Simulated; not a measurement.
# CH₄AlFO₂: one molecule under many settings, part 2 of 2

Gaussian basis; the settings change from run to run. The steps go on from the part before.

### Step 7. B2GP-PLYP/6-31G*

Options: relativity set to scalar.

Input file in.yaml:

```yaml
crystal:
  periodic: [false, false, false]
  atoms:
    - {symbol: O, position_ang: [-0.579986, 0.232641, 0.924989]}
    - {symbol: Al, position_ang: [0.238050, 1.275944, -0.460934]}
    - {symbol: C, position_ang: [-0.190194, -0.624108, -0.384540]}
    - {symbol: O, position_ang: [0.715325, -1.583786, -0.055014]}
    - {symbol: F, position_ang: [-0.865235, 2.274938, -1.185423]}
    - {symbol: H, position_ang: [0.011212, -0.046898, 1.635133]}
    - {symbol: H, position_ang: [1.652141, 1.836638, -0.055314]}
    - {symbol: H, position_ang: [-1.162852, -1.024144, -0.673464]}
    - {symbol: H, position_ang: [0.270237, -2.387625, 0.237365]}
basis:
  gaussian: {orbitals: "6-31G*"}
hamiltonian: {xc: {name: B2GP-PLYP}, pseudopotentials: {relativity: scalar}}
output: {forces: true}
```

Run with:

```console
$ dft run in.yaml --threads 2 --pin off --events-out ev --progress --plain --max-ram 4352MiB
```

Log, shortened:

```text
Functional definition: B2GP-PLYP
  name "B2GP-PLYP"
  cite "Karton, Tarnopolsky, Lamère, Schatz & Martin, J. Phys. Chem. A 112, 12868 (2008) doi:10.1021/jp801805p"
  cite "Becke, Phys. Rev. A 38, 3098 (1988) doi:10.1103/PhysRevA.38.3098"
  cite "Lee, Yang & Parr, Phys. Rev. B 37, 785 (1988) doi:10.1103/PhysRevB.37.785"
[...]
815 factors; integrals over basis functions are off by at most 5.5e-4 eV
[...]
mean field -14505.26288278 eV, -533.0585789220 hartree, gradient 9.4e-6 eV, S^2 0.000000; 0 other end points of the search recorded, 0 dependent functions left out
9 core orbitals not correlated: weight in the atoms' cores, before any rotation towards them, 1.000 or more for the frozen orbitals, at most 0.000 for the correlated occupied ones
reference -14505.26300208 eV, -533.0585833060 hartree; 15, 15 occupied and 63, 63 virtual orbitals, 815 factors
second order -22.60424489 eV of doubles, -0.00000000 eV of singles
[...]
Total energy: -14513.40053024 eV, -533.3576319501 hartree
Relativity: scalar
Atom 0 at    -0.579986     0.232641     0.924989 Å, force    -0.394284     0.092170     0.037408 eV/Å
Atom 1 at     0.238050     1.275944    -0.460934 Å, force     0.153255     0.119638    -0.022807 eV/Å
Atom 2 at    -0.190194    -0.624108    -0.384540 Å, force    -0.303156     0.015086    -0.335289 eV/Å
Atom 3 at     0.715325    -1.583786    -0.055014 Å, force     0.443967    -0.009971    -0.007827 eV/Å
Atom 4 at    -0.865235     2.274938    -1.185423 Å, force    -0.058362     0.093181    -0.080265 eV/Å
Atom 5 at     0.011212    -0.046898     1.635133 Å, force     0.246501    -0.096159     0.281149 eV/Å
Atom 6 at     1.652141     1.836638    -0.055314 Å, force     0.021855     0.007127    -0.015650 eV/Å
Atom 7 at    -1.162852    -1.024144    -0.673464 Å, force     0.051032     0.012551     0.042712 eV/Å
Atom 8 at     0.270237    -2.387625     0.237365 Å, force    -0.160808    -0.233623     0.100569 eV/Å
Dipole moment:     0.000550    -0.810035     0.404896 e Å
```

Run time: 4.2 s. Hardware: 2 threads of Arm Neoverse V2, shared host.

Largest force 0.452 eV/Å, dipole 4.35 D.

### Step 8. LC-wPBE/aug-cc-pVDZ

This run has the search for lower states set to light.

in.yaml, as its differences from that of step 7:

```diff
@@ -13,4 +13,5 @@
 basis:
-  gaussian: {orbitals: "6-31G*"}
-hamiltonian: {xc: {name: B2GP-PLYP}, pseudopotentials: {relativity: scalar}}
+  gaussian: {orbitals: aug-cc-pVDZ}
+hamiltonian: {xc: {name: LC-wPBE}}
+scf: {lower_state_search: light}
 output: {forces: true}
```

Same command.

Log, shortened:

```text
Functional definition: LC-wPBE
  name "LC-wPBE"
  cite "Vydrov & Scuseria, J. Chem. Phys. 125, 234109 (2006) doi:10.1063/1.2409292"
  cite "Heyd & Scuseria, J. Chem. Phys. 120, 7274 (2004) doi:10.1063/1.1668634"
  cite "Ernzerhof & Perdew, J. Chem. Phys. 109, 3313 (1998) doi:10.1063/1.476928"
  cite "Perdew, Burke & Ernzerhof, Phys. Rev. Lett. 77, 3865 (1996) doi:10.1103/PhysRevLett.77.3865"
  parent pbe
[...]
1338 factors; their error is unknown
696 factors; integrals over basis functions are off by at most 1.0e-5 eV
[...]
mean field -14505.82971239 eV, -533.0794095259 hartree, gradient 1.3e-5 eV, S^2 0.000000; 0 other end points of the search recorded, 0 dependent functions left out
[...]
reference -14505.82971241 eV, -533.0794095265 hartree; 24, 24 occupied and 131, 131 virtual orbitals, 1338 factors
Total energy: -14505.82971241 eV, -533.0794095265 hartree
Atom 0 at    -0.579986     0.232641     0.924989 Å, force    -0.087076    -0.313613     0.045026 eV/Å
Atom 1 at     0.238050     1.275944    -0.460934 Å, force     0.778918    -0.250714     0.123848 eV/Å
Atom 2 at    -0.190194    -0.624108    -0.384540 Å, force    -0.166178     0.296675     0.105303 eV/Å
Atom 3 at     0.715325    -1.583786    -0.055014 Å, force     0.200834    -0.158915     0.107088 eV/Å
Atom 4 at    -0.865235     2.274938    -1.185423 Å, force    -0.624695     0.543201    -0.406064 eV/Å
Atom 5 at     0.011212    -0.046898     1.635133 Å, force     0.025571    -0.020773     0.090570 eV/Å
Atom 6 at     1.652141     1.836638    -0.055314 Å, force     0.032939     0.011579     0.002326 eV/Å
Atom 7 at    -1.162852    -1.024144    -0.673464 Å, force    -0.151340    -0.071057    -0.066885 eV/Å
Atom 8 at     0.270237    -2.387625     0.237365 Å, force    -0.008973    -0.036383    -0.001212 eV/Å
Dipole moment:     0.001959    -0.792758     0.411651 e Å
```

Run time: 3.5 s. Hardware: 2 threads of Arm Neoverse V2, shared host.

Largest force 0.922 eV/Å, dipole 4.29 D.

### Step 9. B97M-V/6-31G

Options: charge +1, multiplicity 2.

in.yaml, as its differences from that of step 8:

```diff
@@ -13,5 +13,5 @@
 basis:
-  gaussian: {orbitals: aug-cc-pVDZ}
-hamiltonian: {xc: {name: LC-wPBE}}
-scf: {lower_state_search: light}
-output: {forces: true}
+  gaussian: {orbitals: 6-31G}
+total_charge: 1
+magnetization: {spin_polarized: true, initial_magnetization: 1}
+hamiltonian: {xc: {name: B97M-V}}
```

Same command.

Log, shortened:

```text
Functional definition: B97M-V
  name "B97M-V"
  cite "Mardirossian & Head-Gordon, J. Chem. Phys. 142, 074111 (2015) doi:10.1063/1.4907719"
  cite "Becke, J. Chem. Phys. 107, 8554 (1997) doi:10.1063/1.475007"
  cite "Vydrov & Van Voorhis, J. Chem. Phys. 133, 244103 (2010) doi:10.1063/1.3521275"
  # Of w^i u^j: cxij and so on, Table III.
[...]
  gx(w, u) = cx00 + cx01*u + cx02*u^2 + (cx10 + cx11*u)*w
  gss(w, u) = css00 + css02*u^2 + css10*w + (css32*w^3 + css42*w^4)*u^2
  gos(w, u) = cos00 + cos01*u + cos03*u^3 + cos10*w + cos32*w^3*u^2
[...]
      + integral(e_c_pw_mod_opposite_spin*gos(b97_w_opposite, b97_u_opposite)) + vv10(b, c)
621 factors; integrals over basis functions are off by at most 2.4e-4 eV
[...]
mean field -14494.26071477 eV, -532.6542567050 hartree, gradient 3.2e-5 eV, S^2 0.753458; 3 other end points of the search recorded, 0 dependent functions left out
reference -14494.26078221 eV, -532.6542591833 hartree; 24, 23 occupied and 33, 34 virtual orbitals, 621 factors
Total energy: -14494.26078221 eV, -532.6542591833 hartree
```

Wall time 7.5 s (2 threads of Arm Neoverse V2, shared host).

⟨S²⟩ 0.753.

### Step 10. RPBE/def2-TZVPP

Options: density fitting with def2-universal-jkfit, D3(BJ) with three-body dispersion, high accuracy.

in.yaml, as its differences from that of step 9:

```diff
@@ -13,5 +13,5 @@
 basis:
-  gaussian: {orbitals: 6-31G}
-total_charge: 1
-magnetization: {spin_polarized: true, initial_magnetization: 1}
-hamiltonian: {xc: {name: B97M-V}}
+  gaussian: {orbitals: def2-TZVPP, fitting: {mean_field: def2-universal-jkfit}}
+hamiltonian: {xc: {name: RPBE}, dispersion: d3bjatm}
+accuracy: high
+output: {forces: true}
```

The command is unchanged.

Log, shortened:

```text
Functional definition: RPBE
  name "RPBE"
  cite "Hammer, Hansen & Nørskov, Phys. Rev. B 59, 7413 (1999) doi:10.1103/PhysRevB.59.7413"
  cite "Perdew, Burke & Ernzerhof, Phys. Rev. Lett. 77, 3865 (1996) doi:10.1103/PhysRevLett.77.3865"
[...]
506 factors; integrals over basis functions are off by at most 1.6e0 eV
[...]
mean field -14514.12860594 eV, -533.3843882387 hartree, gradient 8.6e-8 eV, S^2 0.000000; 0 other end points of the search recorded, 0 dependent functions left out
[...]
reference -14514.12861030 eV, -533.3843883988 hartree; 24, 24 occupied and 198, 198 virtual orbitals, 506 factors
Total energy: -14515.00547834 eV, -533.4166127049 hartree
Atom 0 at    -0.579986     0.232641     0.924989 Å, force    -0.635875     0.369724     0.472026 eV/Å
Atom 1 at     0.238050     1.275944    -0.460934 Å, force     0.507237    -0.157762     0.032293 eV/Å
Atom 2 at    -0.190194    -0.624108    -0.384540 Å, force    -0.140390     0.044738    -0.547596 eV/Å
Atom 3 at     0.715325    -1.583786    -0.055014 Å, force     0.794549    -0.148331    -0.025502 eV/Å
Atom 4 at    -0.865235     2.274938    -1.185423 Å, force    -0.477655     0.448069    -0.312292 eV/Å
Atom 5 at     0.011212    -0.046898     1.635133 Å, force     0.273372    -0.133723     0.247646 eV/Å
Atom 6 at     1.652141     1.836638    -0.055314 Å, force     0.141836     0.050922     0.046237 eV/Å
Atom 7 at    -1.162852    -1.024144    -0.673464 Å, force    -0.218913    -0.067238    -0.063071 eV/Å
Atom 8 at     0.270237    -2.387625     0.237365 Å, force    -0.244161    -0.406398     0.150259 eV/Å
Dipole moment:    -0.014923    -0.780193     0.414568 e Å
```

Wall time 5.5 s (2 threads of Arm Neoverse V2, shared host).

Largest force 0.874 eV/Å, dipole 4.24 D.

### Step 11. All runs side by side

| level | charge | multiplicity | geometry | functions | energy (eV) | time |
| --- | --- | --- | --- | --- | --- | --- |
| revPBE/6-31G | 1 | 2 | shaken | 57 | -14491.118 | 1.9 s |
| revPBE0/cc-pVTZ-DK | 0 | 1 | relaxed | 210 | -14527.506 | 2.6 s |
| PBE0/aug-pcseg-2 | 1 | 2 | shaken | 326 | -14487.912 | 23 s |
| PBE0-DH/STO-3G | 0 | 1 | relaxed, point charge | 33 | -14308.613 | 4.6 s |
| r2SCAN50/cc-pVTZ-DK | 0 | 1 | shaken, point charge | 210 | -14525.433 | 7.5 s |
| B2GP-PLYP/6-31G* | 0 | 1 | relaxed | 87 | -14513.401 | 4.2 s |
| LC-wPBE/aug-cc-pVDZ | 0 | 1 | relaxed | 155 | -14505.830 | 3.5 s |
| B97M-V/6-31G | 1 | 2 | relaxed | 57 | -14494.261 | 7.5 s |
| RPBE/def2-TZVPP | 0 | 1 | relaxed | 222 | -14515.005 | 5.5 s |

### Step 12. Outcome

What follows sums up all 2 parts.

| quantity | value |
| --- | --- |
| runs | 9 |
| quickest | revPBE/6-31G, 1.9 s |
| slowest | PBE0/aug-pcseg-2, 23 s |
| spread of total energies, same state and geometry | 21.7 eV |
| dipole, same state and geometry | 4.24 to 4.35 D |

**Reading.** PBE0/aug-pcseg-2 took 12 times as long as revPBE/6-31G. The jobs differ in tasks and options as well as level. Some of these runs are scalar-relativistic and others not, which shifts the totals of all-electron atoms past neon by eV; core potentials, where a basis has them, take the core out of the total altogether. At the PBE0-D4/def2-TZVP geometry and in the same state, runs without warnings or point charges leave forces up to 0.92 eV/Å (LC-wPBE/aug-cc-pVDZ). At that geometry and state the dipole changes by 2 % between the lowest and highest value.
